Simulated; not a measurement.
# GaAs: a line through an energy map

One line of a two-coordinate grid on GaAs (P6_3mc, No. 186; 4 atoms in the cell): c/a of the conventional cell is varied, at volume per atom = 24.64 Å³.

Method: DFT PBE, scalar-relativistic, plane waves, PAW.

## (1) The system as given

The structure is hexagonal, space group P6_3mc (No. 186). The conventional cell has a = 4.050 Å, b = 4.050 Å, c = 6.673 Å, α = 90.00°, β = 90.00°, γ = 120.00°. Ga (site symmetry 3m) has 4 As at 2.48 to 2.50 Å as nearest neighbours. Around As (site symmetry 3m) lie 4 Ga at 2.48 to 2.50 Å.

Coordinates:

```cif
data_structure
_symmetry_space_group_name_H-M 'P6_3mc'
_symmetry_Int_Tables_number 186
_cell_length_a 4.0495
_cell_length_b 4.0495
_cell_length_c 6.6735
_cell_angle_alpha 90.000
_cell_angle_beta 90.000
_cell_angle_gamma 120.000
_cell_volume 94.77
loop_
_atom_site_label
_atom_site_type_symbol
_atom_site_symmetry_multiplicity
_atom_site_Wyckoff_symbol
_atom_site_fract_x
_atom_site_fract_y
_atom_site_fract_z
_atom_site_occupancy
Ga1 Ga 2 b 0.33333 0.66667 0.99991 1
As1 As 2 b 0.33333 0.66667 0.37409 1
```

It goes back to an entry of the Materials Project.

This cell was relaxed beforehand with the same method: volume 23.69 Å³/atom, gap on the mesh 0.18 eV.

## (2) The scan

The energy is mapped over volume and the cell's shape.

First coordinate, volume per atom: 5 values from 21.80 to 25.59 Å³. Second coordinate, c/a of the conventional cell: 5 values from 1.461 to 1.859.

Nothing else is relaxed (fractional coordinates fixed). Energies count from the relaxed crystal. Points are written as (first, second).

## (3) Grid point (24.64 Å³, 1.461)

Input file input.yaml:

```yaml
crystal:
  lattice:
    - [4.2710269261, 0.0, 0.0]
    - [-2.135513463, 3.6988178183, 0.0]
    - [0.0, 0.0, 6.2391161337]
  atoms:
    - { symbol: Ga, position: [0.3333333333, 0.6666666667, 0.9999082723] }
    - { symbol: Ga, position: [0.6666666667, 0.3333333333, 0.4999082723] }
    - { symbol: As, position: [0.3333333333, 0.6666666667, 0.3740917277] }
    - { symbol: As, position: [0.6666666667, 0.3333333333, 0.8740917277] }
basis:
  ecutwfc: 420
kpoints:
  mp_grid: { grid: [12, 12, 6] }
hamiltonian:
  xc: pbe
  pseudopotentials: { kind: paw, paw: { folder: soft_1 } }
scf:
  occupations: { method: gaussian, width: 0.03 }
output:
  forces: true
  stress: true
  eigenvalues: true
```

The run is started by

```sh
$ dft run input.yaml --threads 1 --pin off --max-ram 2048MiB --backend cpu --events-out ev --progress --plain --runs-dir out
```

Log (excerpt; [...] marks lines left out):

```text
Warning: RAYON_NUM_THREADS=1 ignored (pool sized by the plan → 1); use --threads N
[...]
Pseudopotentials: kind: paw
Pseudopotential: Ga, paw, valence charge 13, recommended cutoff 420 eV (normal), <dir>
Pseudopotential: As, paw, valence charge 15, recommended cutoff 420 eV (normal), <dir>
Functional definition: PBE
[...]
Crystal: 4 atoms, lattice volume = 98.564 Å³
Basis set: ecut = 420 eV, 1911 PW (Γ), exchange–correlation on 60×60×90 points (8 copies of the dense FFT grid, shifted against one another)
Bands: 34, of which v1, the nominal top of the filled ones, is band 28 counted from 1 (27 counted from 0)
Symmetry: 12 space group operations
Space group: P63mc (ITA 186), of the structure as read, at distance tolerance 4.6e-5 Å
k-points: 76 of 864 (time reversal used)
[...]
SCF iter   1: F=—  HF=-17279.443550 eV  |F-HF|=—  |Δ(HF+E_count)|=         —  Δρ=4.10e-2  dr2=9.46e-1  ethr=3.10e-3  ⟨swp⟩=6.1  Hψ=9541  notcnv=0
[...]
SCF iter   9: F=-17279.256123 eV  HF=-17279.256123 eV  |F-HF|=2.68e-8  |Δ(HF+E_count)|=   1.86e-7  Δρ=3.56e-6  dr2=1.18e-8  ethr=1.79e-10  ⟨swp⟩=10.1  Hψ=12255  notcnv=0
[...]
SCF converged after 9 iterations
Free energy (F): -17279.256123 eV
[...]
E sigma→0 (E₀):  -17279.256077 eV
Entropy (-TS):   -0.000092 eV (-0.023 meV/atom)
Fermi energy:    6.855332 eV
[...]
--- Forces (eV/Å), atoms counted from 1 ---
  atom   1  Ga    -0.00000000    -0.00000000    -1.14947111
  atom   2  Ga    -0.00000000     0.00000000    -1.14947111
  atom   3  As     0.00000000    -0.00000000     1.14950418
  atom   4  As     0.00000000     0.00000000     1.14950418
[...]
--- Stress (GPa, compression-positive) ---
       -6.409059      -0.000000      -0.000000
       -0.000000      -6.409059      -0.000000
       -0.000000      -0.000000      11.453063
  P = ⅓ Tr σ = -0.4550 GPa (-4.550 kbar)
--- Band table (eV; the first three rows and the last of 76) ---
[...]
```

It took 47 s on 1 thread of Arm Neoverse N1, shared host; peak memory 0.44 GiB.

Energy on the map's scale: 111 meV/atom.

## (4) Point (24.64 Å³, 1.552)

Edit input.yaml of step 3 so:

```diff
@@ -2,5 +2,5 @@
   lattice:
-    - [4.2710269261, 0.0, 0.0]
-    - [-2.135513463, 3.6988178183, 0.0]
-    - [0.0, 0.0, 6.2391161337]
+    - [4.1861228506, 0.0, 0.0]
+    - [-2.0930614253, 3.625288732, 0.0]
+    - [0.0, 0.0, 6.4947696027]
   atoms:
```

The run is started by

```sh
$ dft run input.yaml --threads 1 --pin off --max-ram 2048MiB --backend cpu --events-out ev --progress --plain --runs-dir out
```

Log (excerpt; [...] marks lines left out):

```text
Warning: RAYON_NUM_THREADS=1 ignored (pool sized by the plan → 1); use --threads N
[...]
[... 4 set-up lines as earlier in the session ...]
[...]
Crystal: 4 atoms, lattice volume = 98.564 Å³
Basis set: ecut = 420 eV, 1911 PW (Γ), exchange–correlation on 60×60×90 points (8 copies of the dense FFT grid, shifted against one another)
Bands: 34, of which v1, the nominal top of the filled ones, is band 28 counted from 1 (27 counted from 0)
[... 2 set-up lines as earlier in the session ...]
k-points: 76 of 864 (time reversal used)
[...]
SCF iter   1: F=—  HF=-17279.743654 eV  |F-HF|=—  |Δ(HF+E_count)|=         —  Δρ=4.10e-2  dr2=9.12e-1  ethr=3.10e-3  ⟨swp⟩=6.1  Hψ=9595  notcnv=0
[...]
SCF iter   9: F=-17279.574642 eV  HF=-17279.574642 eV  |F-HF|=2.87e-8  |Δ(HF+E_count)|=   1.22e-6  Δρ=3.74e-6  dr2=1.34e-8  ethr=1.79e-10  ⟨swp⟩=9.7  Hψ=11620  notcnv=0
[...]
SCF converged after 9 iterations
Free energy (F): -17279.574642 eV
[...]
E sigma→0 (E₀):  -17279.574617 eV
Entropy (-TS):   -0.000050 eV (-0.012 meV/atom)
Fermi energy:    6.888009 eV
[...]
--- Forces (eV/Å), atoms counted from 1 ---
  atom   1  Ga    -0.00000000     0.00000000    -0.44610448
  atom   2  Ga     0.00000000     0.00000000    -0.44610448
  atom   3  As     0.00000000     0.00000000     0.44612822
  atom   4  As    -0.00000000    -0.00000000     0.44612822
[...]
--- Stress (GPa, compression-positive) ---
       -4.454569       0.000000       0.000000
        0.000000      -4.454569       0.000000
        0.000000       0.000000       3.755812
  P = ⅓ Tr σ = -1.7178 GPa (-17.178 kbar)
--- Band table (eV; the first three rows and the last of 76) ---
[...]
```

It took 47 s on 1 thread of Arm Neoverse N1, shared host; peak memory 0.44 GiB.

That is 31 meV/atom from the zero.

## (5) Grid point (24.64 Å³, 1.648)

Edit input.yaml of step 4 so:

```diff
@@ -2,5 +2,5 @@
   lattice:
-    - [4.1861228506, 0.0, 0.0]
-    - [-2.0930614253, 3.625288732, 0.0]
-    - [0.0, 0.0, 6.4947696027]
+    - [4.1028042679, 0.0, 0.0]
+    - [-2.0514021339, 3.5531327228, 0.0]
+    - [0.0, 0.0, 6.7612359366]
   atoms:
```

The run is started by

```sh
$ dft run input.yaml --threads 1 --pin off --max-ram 2048MiB --backend cpu --events-out ev --progress --plain --runs-dir out
```

Log (excerpt; [...] marks lines left out):

```text
Warning: RAYON_NUM_THREADS=1 ignored (pool sized by the plan → 1); use --threads N
[...]
[... 4 set-up lines as earlier in the session ...]
[...]
Crystal: 4 atoms, lattice volume = 98.564 Å³
Basis set: ecut = 420 eV, 1919 PW (Γ), exchange–correlation on 60×60×96 points (8 copies of the dense FFT grid, shifted against one another)
Bands: 34, of which v1, the nominal top of the filled ones, is band 28 counted from 1 (27 counted from 0)
[... 2 set-up lines as earlier in the session ...]
k-points: 76 of 864 (time reversal used)
[...]
SCF iter   1: F=—  HF=-17279.836690 eV  |F-HF|=—  |Δ(HF+E_count)|=         —  Δρ=4.10e-2  dr2=9.00e-1  ethr=3.10e-3  ⟨swp⟩=6.1  Hψ=9460  notcnv=0
[...]
SCF iter   9: F=-17279.673242 eV  HF=-17279.673242 eV  |F-HF|=3.01e-8  |Δ(HF+E_count)|=   1.18e-6  Δρ=3.07e-6  dr2=1.20e-8  ethr=1.79e-10  ⟨swp⟩=7.5  Hψ=10407  notcnv=0
[...]
SCF converged after 9 iterations
Free energy (F): -17279.673242 eV
[...]
E sigma→0 (E₀):  -17279.673222 eV
Entropy (-TS):   -0.000039 eV (-0.010 meV/atom)
Fermi energy:    6.901058 eV
[...]
--- Forces (eV/Å), atoms counted from 1 ---
  atom   1  Ga    -0.00000000    -0.00000000    -0.00641081
  atom   2  Ga     0.00000000     0.00000000    -0.00641081
  atom   3  As     0.00000000     0.00000000     0.00640483
  atom   4  As     0.00000000     0.00000000     0.00640483
[...]
--- Stress (GPa, compression-positive) ---
       -2.120705       0.000000      -0.000000
        0.000000      -2.120705      -0.000000
       -0.000000      -0.000000      -2.109423
  P = ⅓ Tr σ = -2.1169 GPa (-21.169 kbar)
--- Band table (eV; the first three rows and the last of 76) ---
[...]
```

It took 42 s on 1 thread of Arm Neoverse N1, shared host; peak memory 0.45 GiB.

Energy on the map's scale: 6 meV/atom.

## (6) Variant: mixing.algorithm broyden, mixing.beta 0.05, ecutwfc left out

Edit input.yaml of step 5 so:

```diff
@@ -10,4 +10,2 @@
     - { symbol: As, position: [0.6666666667, 0.3333333333, 0.8740917277] }
-basis:
-  ecutwfc: 420
 kpoints:
@@ -19,5 +17,6 @@
   occupations: { method: gaussian, width: 0.03 }
+  mixing: { algorithm: broyden, beta: 0.05 }
 output:
   forces: true
+  eigenvalues: true
   stress: true
-  eigenvalues: true
```

The run is started by

```sh
$ dft run input.yaml --threads 1 --pin off --max-ram 2048MiB --backend cpu --events-out ev --progress --plain --runs-dir out
```

Log (excerpt; [...] marks lines left out):

```text
Warning: RAYON_NUM_THREADS=1 ignored (pool sized by the plan → 1); use --threads N
[...]
[... 4 set-up lines as earlier in the session ...]
[...]
Crystal: 4 atoms, lattice volume = 98.564 Å³
Basis set: ecut = 420 eV, 1919 PW (Γ), exchange–correlation on 60×60×96 points (8 copies of the dense FFT grid, shifted against one another)
Bands: 34, of which v1, the nominal top of the filled ones, is band 28 counted from 1 (27 counted from 0)
[... 2 set-up lines as earlier in the session ...]
k-points: 76 of 864 (time reversal used)
[...]
SCF iter   1: F=—  HF=-17279.836671 eV  |F-HF|=—  |Δ(HF+E_count)|=         —  Δρ=4.10e-2  dr2=9.00e-1  ethr=3.10e-3  ⟨swp⟩=6.1  Hψ=9460  notcnv=0
[...]
SCF converged after 17 iterations
Stability not checked: this state was not tested for a lower state beside it, because the mixer in use, unlike msr1, does not test its closes by its own steps (another_mixer; see scf.mixing.algorithm and scf.lower_state_search)
Free energy (F): -17279.673242 eV
[...]
E sigma→0 (E₀):  -17279.673222 eV
Entropy (-TS):   -0.000039 eV (-0.010 meV/atom)
Fermi energy:    6.901063 eV
[...]
--- Forces (eV/Å), atoms counted from 1 ---
  atom   1  Ga     0.00000000    -0.00000000    -0.00640409
  atom   2  Ga    -0.00000000     0.00000000    -0.00640409
  atom   3  As    -0.00000000     0.00000000     0.00640510
  atom   4  As     0.00000000     0.00000000     0.00640510
[...]
--- Stress (GPa, compression-positive) ---
       -2.120712       0.000000      -0.000000
        0.000000      -2.120712      -0.000000
       -0.000000      -0.000000      -2.109440
  P = ⅓ Tr σ = -2.1170 GPa (-21.170 kbar)
--- Band table (eV; the first three rows and the last of 76) ---
[...]
```

Wall time 75 s (1 thread of Arm Neoverse N1, shared host); peak memory 0.44 GiB.

```csv
run,ending,energy change,pressure (GPa),gap (eV),force (eV/Å),cycles,time
step 5,converged,0,-2.1,0.00,0.01,9,42 s
variant,converged,0.0 meV/atom,-2.1,0.00,0.01,17,75 s
```

Same state: the changed mixing leaves the energy within 0.5 meV/atom. Cost: 17 SCF cycles against 9, 75 s against 42 s.

## (7) Grid point (24.64 Å³, 1.750)

Edit input.yaml of step 5 so:

```diff
@@ -2,5 +2,5 @@
   lattice:
-    - [4.1028042679, 0.0, 0.0]
-    - [-2.0514021339, 3.5531327228, 0.0]
-    - [0.0, 0.0, 6.7612359366]
+    - [4.0211486492, 0.0, 0.0]
+    - [-2.0105743246, 3.4824168826, 0.0]
+    - [0.0, 0.0, 7.0386185956]
   atoms:
@@ -23 +23,5 @@
   eigenvalues: true
+  write_density: true
+  write_potential: true
+  elf: true
+  volumetric_format: npy
```

The run is started by

```sh
$ dft run input.yaml --threads 1 --pin off --max-ram 2048MiB --backend cpu --events-out ev --progress --plain --runs-dir out
```

Log (excerpt; [...] marks lines left out):

```text
Warning: RAYON_NUM_THREADS=1 ignored (pool sized by the plan → 1); use --threads N
[...]
[... 4 set-up lines as earlier in the session ...]
[...]
Crystal: 4 atoms, lattice volume = 98.564 Å³
Basis set: ecut = 420 eV, 1955 PW (Γ), exchange–correlation on 54×54×96 points (8 copies of the dense FFT grid, shifted against one another)
Bands: 34, of which v1, the nominal top of the filled ones, is band 28 counted from 1 (27 counted from 0)
[... 2 set-up lines as earlier in the session ...]
k-points: 76 of 864 (time reversal used)
[...]
SCF iter   1: F=—  HF=-17279.759588 eV  |F-HF|=—  |Δ(HF+E_count)|=         —  Δρ=4.09e-2  dr2=9.16e-1  ethr=3.10e-3  ⟨swp⟩=6.1  Hψ=9599  notcnv=0
[...]
SCF iter   9: F=-17279.586834 eV  HF=-17279.586834 eV  |F-HF|=3.67e-8  |Δ(HF+E_count)|=   1.30e-6  Δρ=3.37e-6  dr2=1.38e-8  ethr=1.79e-10  ⟨swp⟩=14.0  Hψ=19151  notcnv=0
[...]
SCF converged after 9 iterations
Free energy (F): -17279.586834 eV
[...]
E sigma→0 (E₀):  -17279.586814 eV
Entropy (-TS):   -0.000040 eV (-0.010 meV/atom)
Fermi energy:    6.948088 eV
[...]
--- Forces (eV/Å), atoms counted from 1 ---
  atom   1  Ga     0.00000000     0.00000000     0.22648076
  atom   2  Ga     0.00000000    -0.00000000     0.22648076
  atom   3  As    -0.00000000    -0.00000000    -0.22651087
  atom   4  As     0.00000000     0.00000000    -0.22651087
[...]
--- Stress (GPa, compression-positive) ---
        0.497168       0.000000       0.000000
        0.000000       0.497168       0.000000
        0.000000      -0.000000      -6.283330
  P = ⅓ Tr σ = -1.7630 GPa (-17.630 kbar)
--- Band table (eV; the first three rows and the last of 76) ---
[...]
```

Wall time 57 s (1 thread of Arm Neoverse N1, shared host); peak memory 0.43 GiB.

Density in the ac plane at y = 0.333 (fractional), which holds Ga and As.

Ten even steps from '0' (0.02 e/Å³) to '9' (42.50 e/Å³):
```
00000000000000
00000000265100
00000000275100
00000000010000
00000000000000
00000000000000
00000000000000
00000000000000
00000000022000
00000000298100
00000000032000
00000000000000
00000000000000
00000000000000
00000000000000
00000000000000
00000000000000
00000000000000
00000000000000
00000000000000
```
Columns run along a and rows up along c, over one cell in 14 and 20 even steps from the bottom left corner. Atoms in the plane (fractional): Ga at (0.67, 0.50), As at (0.67, 0.87).

ELF in the same plane.

Ten even steps from ' ' (0.02) to '@' (0.77):
```
##++----++%%@@%%**====##%%@@
%%++----**%%@@##::    ==%%@@
##==::::++%%%%**::..  ==##%%
**::....--**%%%%**====##%%##
--..    ..++##%%@@@@@@@@%%##
::        --**%%@@@@@@@@##==
..        ::==++++++++++==--
::........::----::::::------
==------====--::      ..----
**********++--::  --    --==
########%%**==::      ..--++
%%%%####%%##++--::::::----**
############++==--::::--==**
****##****++--::::::::::--==
--++**++==--..          ..::
::--==--::..                
..::::::::..                
::::::::::::::::::::::::::::
==--------==++************++
**==----==##%%%%######%%%%%%
```
Columns run along a and rows up along c, over one cell in 14 and 20 even steps from the bottom left corner. Atoms in the plane (fractional): Ga at (0.67, 0.50), As at (0.67, 0.87).

Both are smooth fields of the valence electrons: close to the nuclei they are not physical.

The highest ELF values outside the cores: 0.79 on the As–Ga line, 1.1 Å from As.

Energy on the map's scale: 28 meV/atom.

## (8) The run at (24.64 Å³, 1.859)

Edit input.yaml of step 7 so:

```diff
@@ -2,5 +2,5 @@
   lattice:
-    - [4.0211486492, 0.0, 0.0]
-    - [-2.0105743246, 3.4824168826, 0.0]
-    - [0.0, 0.0, 7.0386185956]
+    - [3.9411985333, 0.0, 0.0]
+    - [-1.9705992666, 3.4131780512, 0.0]
+    - [0.0, 0.0, 7.3270821932]
   atoms:
@@ -23,5 +23 @@
   eigenvalues: true
-  write_density: true
-  write_potential: true
-  elf: true
-  volumetric_format: npy
```

The run is started by

```sh
$ dft run input.yaml --threads 1 --pin off --max-ram 2048MiB --backend cpu --events-out ev --progress --plain --runs-dir out
```

Log (excerpt; [...] marks lines left out):

```text
Warning: RAYON_NUM_THREADS=1 ignored (pool sized by the plan → 1); use --threads N
[...]
[... 4 set-up lines as earlier in the session ...]
[...]
Crystal: 4 atoms, lattice volume = 98.564 Å³
Basis set: ecut = 420 eV, 1933 PW (Γ), exchange–correlation on 54×54×100 points (8 copies of the dense FFT grid, shifted against one another)
Bands: 34, of which v1, the nominal top of the filled ones, is band 28 counted from 1 (27 counted from 0)
[... 2 set-up lines as earlier in the session ...]
k-points: 76 of 864 (time reversal used)
[...]
SCF iter   1: F=—  HF=-17279.548777 eV  |F-HF|=—  |Δ(HF+E_count)|=         —  Δρ=4.10e-2  dr2=9.70e-1  ethr=3.10e-3  ⟨swp⟩=6.1  Hψ=9673  notcnv=0
[...]
SCF iter   9: F=-17279.347978 eV  HF=-17279.347978 eV  |F-HF|=4.73e-8  |Δ(HF+E_count)|=   1.05e-6  Δρ=3.69e-6  dr2=1.72e-8  ethr=1.79e-10  ⟨swp⟩=8.8  Hψ=11402  notcnv=0
[...]
SCF converged after 9 iterations
Free energy (F): -17279.347978 eV
[...]
E sigma→0 (E₀):  -17279.347957 eV
Entropy (-TS):   -0.000041 eV (-0.010 meV/atom)
Fermi energy:    7.030396 eV
[...]
--- Forces (eV/Å), atoms counted from 1 ---
  atom   1  Ga    -0.00000000    -0.00000000     0.29823501
  atom   2  Ga    -0.00000000     0.00000000     0.29823501
  atom   3  As     0.00000000     0.00000000    -0.29828482
  atom   4  As     0.00000000    -0.00000000    -0.29828482
[...]
--- Stress (GPa, compression-positive) ---
        3.360053       0.000000      -0.000000
        0.000000       3.360053      -0.000000
       -0.000000      -0.000000      -9.011586
  P = ⅓ Tr σ = -0.7638 GPa (-7.638 kbar)
--- Band table (eV; the first three rows and the last of 76) ---
[...]
```

Run time: 43 s. Hardware: 1 thread of Arm Neoverse N1, shared host; peak memory 0.44 GiB.

That is 88 meV/atom from the zero.

## (9) The line in numbers

| c/a of the conventional cell | step | energy (meV/atom) | slope (meV/atom per unit) | pressure (GPa) | largest force on an atom (eV/Å) |
| --- | --- | --- | --- | --- | --- |
| 1.461 | 3 | 111 | −1254 | −0.46 | 1.15 |
| 1.552 | 4 | 31 | −543 | −1.72 | 0.45 |
| 1.648 | 5 | 6 | −1 | −2.12 | 0.01 |
| 1.750 | 7 | 28 | 397 | −1.76 | 0.23 |
| 1.859 | 8 | 88 | 682 | −0.76 | 0.30 |

Energies count from the relaxed crystal. Slopes come from the forces (and the stress, where the cell changes), not from differences of energies.

```csv
run,outcome
"step 6, run with mixing.algorithm broyden, mixing.beta 0.05, ecutwfc left out (against step 5)",0.0 meV/atom
```

The lowest point of the line is at 1.648, 6 meV/atom from the zero. Energies and slopes round the minimum, fitted together, put the minimum at 1.6480, with a curvature of about 4700 meV/atom per (unit)². The highest point computed, at 1.461, lies 104 meV/atom above the lowest. This is one cut through a surface in two coordinates; the map's lowest point lies off it. A rigid map gives upper bounds: relaxing the other coordinates can only lower a point. The gap on the mesh closes on part of the grid.
